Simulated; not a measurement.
**N₂ on a Si(110) slab cut from the Fd-3m phase: a line through an energy map**

One line of a two-coordinate grid on N₂ on a Si(110) slab cut from the Fd-3m phase (12 atoms of substrate and one adsorbate in a 2 × 1 cell): height of the N2 axis above the plane of Si9 is varied, at distance N13-N14 = 1.269 Å.

Computed with an electronic-structure code (DFT PBE, scalar-relativistic, plane waves, PAW, unless a step's input says otherwise).

10 further runs of the same task are left out: 10 set aside as unsound or not needed.

### 1 Starting point

It takes space group Pm (No. 6, monoclinic). Conventional cell: a = 5.470 Å, b = 7.735 Å, c = 21.724 Å, α = 90.00°, β = 90.00°, γ = 90.00°. Si (site symmetry 1) has 3 Si at 2.34 to 2.37 Å as nearest neighbours. Si (site symmetry m) has 3 Si at 2.34 to 2.37 Å as nearest neighbours. Around Si (site symmetry m) lie 4 Si at 2.33 to 2.35 Å. Si (site symmetry 1) has 4 Si at 2.33 to 2.35 Å as nearest neighbours. Around Si (site symmetry 1) lie 1 N at 1.53 Å. Si (site symmetry m) is surrounded by 2 N at 1.62 Å. Only part of the 10 independent sites is listed.

As a file:

```cif
data_structure
_symmetry_space_group_name_H-M 'Pm'
_symmetry_Int_Tables_number 6
_cell_length_a 5.4695
_cell_length_b 7.7351
_cell_length_c 21.7238
_cell_angle_alpha 90.000
_cell_angle_beta 90.000
_cell_angle_gamma 90.000
_cell_volume 919.07
loop_
_atom_site_label
_atom_site_type_symbol
_atom_site_symmetry_multiplicity
_atom_site_Wyckoff_symbol
_atom_site_fract_x
_atom_site_fract_y
_atom_site_fract_z
_atom_site_occupancy
Si1 Si 2 c 0.00000 0.75000 0.81587 1
Si2 Si 1 a 0.75000 0.00000 0.81587 1
Si3 Si 1 b 0.75000 0.50000 0.81587 1
Si4 Si 1 a 0.49756 0.00000 0.72896 1
Si5 Si 1 b 0.49756 0.50000 0.72896 1
Si6 Si 2 c 0.25244 0.75000 0.72896 1
Si7 Si 2 c 0.99014 0.75000 0.64445 1
Si8 Si 1 a 0.75986 0.00000 0.64445 1
Si9 Si 1 b 0.75986 0.50000 0.64445 1
N1 N 2 c 0.99014 0.08203 0.60763 1
```

This is the geometry of the first run shown, built on a cell relaxed beforehand with the same method.

### 2 Plan of the line

Atoms count from 1 in the order of the input.

N2 lies flat over one site of a rigid substrate while its bond length and height are varied.

- distance N13-N14: 8 values from 1.000 to 3.000 Å
- height of the N2 axis above the plane of Si9: 8 values from 0.80 to 3.60 Å

Nothing else is relaxed. Points are written as (first, second).

### 3 The run at (1.269 Å, 0.80 Å)

The cell repeats along c, and a dipole correction in the vacuum removes the field between the copies.

The input, input.yaml:

```yaml
crystal:
  lattice:
    - [7.7350710963, 0.0, 0.0]
    - [0.0, 5.4695212251, 0.0]
    - [0.0, 0.0, 21.7238421839]
  atoms:
    - { symbol: Si, position: [0.25, 0.0, 0.1841294908] }
    - { symbol: Si, position: [0.75, 0.0, 0.1841294908] }
    - { symbol: Si, position: [0.0, 0.25, 0.1841294908] }
    - { symbol: Si, position: [0.5, 0.25, 0.1841294908] }
    - { symbol: Si, position: [0.0, 0.5024402177, 0.2710384098] }
    - { symbol: Si, position: [0.5, 0.5024402177, 0.2710384098] }
    - { symbol: Si, position: [0.25, 0.7475597823, 0.2710384098] }
    - { symbol: Si, position: [0.75, 0.7475597823, 0.2710384098] }
    - { symbol: Si, position: [0.25, 0.0098635002, 0.3555467821] }
    - { symbol: Si, position: [0.75, 0.0098635002, 0.3555467821] }
    - { symbol: Si, position: [0.0, 0.2401364998, 0.3555467821] }
    - { symbol: Si, position: [0.5, 0.2401364998, 0.3555467821] }
    - { symbol: "N", position: [-0.082028981, 1.0098635002, 0.3923726803] }
    - { symbol: "N", position: [0.082028981, 1.0098635002, 0.3923726803] }
basis:
  ecutwfc: 420
kpoints:
  mp_grid: { grid: [4, 5, 1] }
hamiltonian:
  xc: pbe
  pseudopotentials: { kind: paw, paw: { folder: soft_1 } }
scf:
  occupations: { method: gaussian, width: 0.05 }
output:
  forces: true
  eigenvalues: true
efield:
  axis: 3
  dipole_correction: true
  ramp_width: 0.04
```

Started as:

```bash
dft run input.yaml --threads 1 --pin off --max-ram 3072MiB --backend cpu --events-out ev --progress --plain --runs-dir out
```

What it wrote, cut to the lines that bear on the results:

```text
Warning: RAYON_NUM_THREADS=1 ignored (pool sized by the plan → 1); use --threads N
[...]
Pseudopotentials: kind: paw
Pseudopotential: Si, paw, valence charge 4, recommended cutoff 420 eV (normal), <dir>
Pseudopotential: N, paw, valence charge 5, recommended cutoff 420 eV (normal), <dir>
Functional definition: PBE
[...]
Crystal: 14 atoms, lattice volume = 919.074 Å³
Basis set: ecut = 420 eV, 17947 PW (Γ), exchange–correlation on 108×80×300 points (8 copies of the dense FFT grid, shifted against one another)
Bands: 43, of which v1, the nominal top of the filled ones, is band 29 counted from 1 (28 counted from 0)
Symmetry: 2 space group operations
Space group: Pm (ITA 6), of the structure as read, at distance tolerance 9.7e-5 Å
k-points: 9 of 20 (time reversal used)
[...]
SCF iter   1: F=—  HF=-8389.159832 eV  |F-HF|=—  |Δ(HF+E_count)|=         —  Δρ=4.38e-2  dr2=2.13e1  ethr=3.10e-3  p=0.000 e·Å  D=1.48e-7 V/Å  ΔV_dip=-0.00 eV  dr2_dipole=4.82e-2  V_vac-E_F(+/−)=6.25/6.25 eV  ⟨swp⟩=9.8  Hψ=2698  notcnv=0  defer=15
[...]
SCF iter  11: F=-8383.080788 eV  HF=-8383.080788 eV  |F-HF|=5.21e-8  |Δ(HF+E_count)|=   2.49e-7  Δρ=1.29e-6  dr2=3.73e-8  ethr=1.72e-10  p=0.165 e·Å  D=3.25e-2 V/Å  ΔV_dip=-0.71 eV  dr2_dipole=3.04e-11  V_vac-E_F(+/−)=4.16/4.87 eV  ⟨swp⟩=21.8  Hψ=3122  notcnv=0
[...]
SCF converged after 11 iterations
Free energy (F): -8383.080788 eV
[...]
E sigma→0 (E₀):  -8383.072415 eV
Entropy (-TS):   -0.016747 eV (-1.196 meV/atom)
Fermi energy:    -1.448610 eV
Dipole field:    D = 0.032547 V/Å  (p = 0.165309 e·Å, saw-weighted, corrected)
Work function:   Φ+ = 4.1621 eV   Φ− = 4.8691 eV
Levels:          The Fermi level and band energies are counted from a zero that moves with the ramp; work functions are not
[...]
--- Forces (eV/Å), atoms counted from 1 ---
  atom   1  Si     0.13107549     0.62064705     0.02491248
  atom   2  Si    -0.13107549     0.62064705     0.02491248
  atom   3  Si     0.00000000    -0.39902036     0.21019715
  atom   4  Si     0.00000000    -1.19422295    -0.01624907
  atom   5  Si     0.00000000     0.03964218    -0.72719106
  atom   6  Si     0.00000000    -0.18313256     0.19108132
  atom   7  Si     0.22035140    -0.09529141    -0.04265466
  atom   8  Si    -0.22035140    -0.09529141    -0.04265466
[...]
--- Band table (eV; the first three rows and the last of 9) ---
[...]
```

Wall time 68 s (1 thread of Arm Neoverse N1, shared host); peak memory 0.8 GiB.

This gives work function 4.16 eV (top face), 4.87 eV (bottom face); dipole along +c 0.165 e·Å per cell.

### 4 Grid point (1.269 Å, 1.12 Å)

Edit input.yaml of step 3 so:

```diff
@@ -18,4 +18,4 @@
     - { symbol: Si, position: [0.5, 0.2401364998, 0.3555467821] }
-    - { symbol: "N", position: [-0.082028981, 1.0098635002, 0.3923726803] }
-    - { symbol: "N", position: [0.082028981, 1.0098635002, 0.3923726803] }
+    - { symbol: "N", position: [-0.082028981, 1.0098635002, 0.4071030396] }
+    - { symbol: "N", position: [0.082028981, 1.0098635002, 0.4071030396] }
 basis:
@@ -32,2 +32,6 @@
   eigenvalues: true
+  write_density: true
+  write_potential: true
+  elf: true
+  volumetric_format: npy
 efield:
```

Started as:

```bash
dft run input.yaml --threads 1 --pin off --max-ram 3072MiB --backend cpu --events-out ev --progress --plain --runs-dir out
```

What it wrote:

```text
[... 38 lines left out ...]
SCF 1 converged in 12 iterations: F = -8385.886469 eV  dr2 = 4.97e-8
WARN: The output density's exchange-correlation potential varies sharply where the density is thin. Do not read a vacuum level from v_tot or v_xc, or from such a field of the output density. On a cell that repeats whose density bears no net charge and no dipole along the vacuum's axis use v_es (v_loc + v_h of the components); under efield.dipole_correction with no amplitude use v_es + v_field, which holds any external_charges[].barrier, or the levels of the report's work_function block, which leave it out; under a non-zero efield.amplitude the vacuum is tilted and has no level; on a cell that repeats and bears such a dipole with no correction it is tilted too, and efield.dipole_correction with no amplitude gives each side of its ramp a level where efield: is served; in a cell that repeats whose density bears a net charge (total_charge, or a fill off its count) it is curved and has none; of a slab under crystal.periodic whose density bears no net charge use v_es, which has a level on each side, short of where the two are joined; of another it falls or rises all the way out and has none; of a slab beside external_charges read slab_vacuum_level instead, which it has where they leave it neutral. The grid or the basis barely resolves most such structure, and the values can differ between equally converged runs; as a rule a tighter scf.convergence.dr2_threshold does not remove it. Where the density itself ripples (under the LDA too) a higher basis.ecutwfc lessens it. The files hold the spikes' plane waves up to the density's cutoff. Files: v_tot_of_output_density and the like, and their columns of v_z.tsv (output.write_potential); v_xc_of_output_density and the like, and their columns of v_comp_z.tsv (output.write_potential_components). Measured: with its Gaussian average of σ = 0.25 Å subtracted twice, the exchange-correlation potential is over 0.1 eV at 9 of the grid points where the equally averaged density (valence and model cores) is under 1e-3 e/Å³, and 0.166 eV at the most among them, at an averaged density of 1.0e-7 e/Å³. The input density's (outcome.potential() and, of a run that writes arrays, v_tot and v_xc) is over 0.1 eV, so measured, at 26 points of its own thin density, 0.111 eV at the most. See output.write_potential in the manual, Limitations
SCF converged after 12 iterations
Free energy (F): -8385.886469 eV
Harris-Foulkes:  -8385.886468 eV  (|F-HF|=4.84e-8)
Internal energy: -8385.868548 eV  (E = F + TS)
E sigma→0 (E₀):  -8385.877508 eV
Entropy (-TS):   -0.017921 eV (-1.280 meV/atom)
Fermi energy:    -1.633861 eV
Dipole field:    D = 0.009518 V/Å  (p = 0.048344 e·Å, saw-weighted, corrected)
Work function:   Φ+ = 4.6496 eV   Φ− = 4.8564 eV
Levels:          The Fermi level and band energies are counted from a zero that moves with the ramp; work functions are not
--- Per-component energies (eV) ---
  E_band       = -439.540928
  E_kinetic    = 743.155505
  E_local      = -14354.994235  (includes V_loc(G=0)·N_el)
  E_nonlocal   = 344.923558
  E_hartree    = 6799.081665
  E_xc         = -788.875133
  E_vxc        = -712.817002  (∫ρ·V_xc dr)
  E_paw        = -6393.087188  (= ΣΔE_a)
  E_vpaw       = -58.007966  (= ΣTr[D̂ρ^β])
  E_aug_tail   = 0.002294  (compensation charges beyond the density's cutoff)
  E_efield     = 0.000230  (sawtooth field / dipole correction)
  E_vefield    = 0.021815  (∫n·V_field dr)
  E_ewald      = 5263.924757
  E_smearing   = -0.017921  (= −TS)
  E_closure    = -0.000000  (closes the sum)
  Σ components = -8385.886469   (vs F -8385.886469, Δ=0.00e0)
--- Forces (eV/Å), atoms counted from 1 ---
  atom   1  Si     0.03359227     0.59689113    -0.00375185
  atom   2  Si    -0.03359227     0.59689113    -0.00375185
  atom   3  Si     0.00000000    -0.43054146     0.08908097
  atom   4  Si     0.00000000    -1.06168048    -0.01704875
  atom   5  Si     0.00000000     0.56699857    -0.46857498
  atom   6  Si     0.00000000    -0.26452891     0.19493835
  atom   7  Si    -0.07237948    -0.15103510    -0.21551332
  atom   8  Si     0.07237948    -0.15103510    -0.21551332
  atom   9  Si     0.92523118    -1.03734296    -1.40685210
  atom  10  Si    -0.92523118    -1.03734296    -1.40685210
  atom  11  Si     0.00000000     3.24148931    -2.25194986
  atom  12  Si     0.00000000     0.79393977     0.81642069
  atom  13  N     -3.62718612    -0.83134352     2.44468372
  atom  14  N      3.62718612    -0.83134352     2.44468372
  max |Σ_I F_I| component: 1.59e-5 eV/Å
--- Band table (eV; the first three rows and the last of 9) ---
  k-point 0: bands = ["-24.6554", "-16.0236", "-13.6596", "-12.4002", "-11.2414", "-10.7783", "-10.4797", "-10.3636", "-9.5443", "-8.6743", "-8.5260", "-8.4840", "-8.0827", "-7.1371", "-6.5037", "-5.9490", "-5.6086", "-4.9616", "-4.9384", "-4.8812", "-4.3871", "-4.3313", "-3.6449", "-2.9240", "-2.4654", "-2.4047", "-2.1888", "-2.0965", "-1.9573", "-1.5163", "-1.1296", "-0.7829", "-0.6885", "-0.3924", "0.1902", "0.3924", "0.6750", "0.7970", "1.1636", "1.3623", "1.7184", "1.8531", "2.0135"]
  k-point 1: bands = ["-24.6550", "-16.0215", "-13.5880", "-12.3425", "-11.2068", "-10.7728", "-10.7009", "-10.2801", "-9.8334", "-8.7775", "-8.4995", "-8.3460", "-7.7414", "-7.5528", "-6.7210", "-6.3016", "-5.5015", "-4.8043", "-4.7208", "-4.4934", "-4.3774", "-4.2392", "-3.6049", "-2.8960", "-2.5755", "-2.4024", "-2.3518", "-2.2358", "-1.7036", "-1.5018", "-1.0470", "-0.7427", "-0.5640", "-0.1820", "0.2140", "0.4977", "0.9018", "0.9973", "1.0191", "1.3690", "1.4710", "1.9146", "2.2743"]
  k-point 2: bands = ["-24.6544", "-16.0181", "-13.4569", "-12.1849", "-11.3823", "-11.0501", "-10.5521", "-10.2584", "-9.9662", "-8.8025", "-8.4967", "-8.4676", "-8.0226", "-7.5172", "-7.0786", "-5.9996", "-5.5596", "-4.9110", "-4.7172", "-4.3683", "-4.1227", "-3.8506", "-3.4712", "-2.8036", "-2.7983", "-2.6879", "-2.1963", "-1.9890", "-1.5507", "-1.3698", "-1.3008", "-0.6166", "-0.4558", "0.1700", "0.4255", "0.5341", "0.6592", "1.2181", "1.4030", "1.5920", "2.2287", "2.3613", "2.5433"]
  k-point 8: bands = ["-24.6543", "-16.0398", "-13.3231", "-11.8386", "-11.7435", "-11.0826", "-10.8746", "-10.3645", "-10.3452", "-8.7778", "-8.5556", "-7.5189", "-7.1931", "-7.0345", "-6.8151", "-6.2519", "-5.9365", "-5.6443", "-4.9860", "-4.8472", "-4.2980", "-4.1541", "-3.7356", "-3.4850", "-2.5342", "-2.2868", "-2.1192", "-1.9037", "-1.6587", "-1.5444", "-1.2561", "-0.7344", "-0.4998", "-0.0990", "0.5501", "1.5761", "1.5945", "1.6379", "1.9003", "2.2418", "2.3674", "2.5449", "2.8449"]
```

Wall time 90 s (1 thread of Arm Neoverse N1, shared host); peak memory 0.82 GiB.

From the log: work function 4.65 eV (top face), 4.86 eV (bottom face); dipole along +c 0.048 e·Å per cell.

Density in a lattice plane of the grid's cell (edges 7.74 and 21.72 Å, at 0.000 of the third edge), which holds Si and N.

Ten even steps from '0' (0.00 e/Å³) to '9' (3.16 e/Å³):
```
00000000
00000000
00000000
00000000
00000000
00000000
00000000
00000000
00000000
00000000
00000000
89000009
01010101
00000000
00000000
01010101
00100010
00000000
00000000
00000000
```
Columns run along the first of these edges and rows up along the second, over one cell in 8 and 20 even steps from the bottom left corner. Atoms in the plane (fractional): Si at (0.25, 0.18), Si at (0.75, 0.18), Si at (0.25, 0.36), Si at (0.75, 0.36), N at (0.92, 0.41), N at (0.08, 0.41).

ELF in the same plane.

Values, 12 rows by 6 columns:
```
0.00 0.00 0.00 0.00 0.00 0.00
0.00 0.00 0.00 0.00 0.00 0.00
0.00 0.00 0.00 0.00 0.00 0.00
0.00 0.00 0.00 0.00 0.00 0.00
0.00 0.00 0.00 0.00 0.00 0.00
0.01 0.11 0.00 0.00 0.00 0.11
0.81 0.82 0.38 0.15 0.38 0.82
0.17 0.56 0.58 0.38 0.58 0.56
0.06 0.43 0.45 0.08 0.45 0.43
0.35 0.77 0.77 0.35 0.77 0.77
0.01 0.19 0.22 0.02 0.22 0.19
0.00 0.00 0.00 0.00 0.00 0.00
```
Columns run along the first of these edges and rows up along the second, over one cell in 6 and 12 even steps from the bottom left corner. Atoms in the plane (fractional): Si at (0.25, 0.18), Si at (0.75, 0.18), Si at (0.25, 0.36), Si at (0.75, 0.36), N at (0.92, 0.41), N at (0.08, 0.41).

Both are smooth fields of the valence electrons: close to the nuclei they are not physical.

Outside the cores ELF peaks at 0.95 beside Si, off the lines to its neighbours, 1.1 Å from Si; 0.92 beside N, off the lines to its neighbours, 0.7 Å from N.

(Continued in part 2 of 2.)
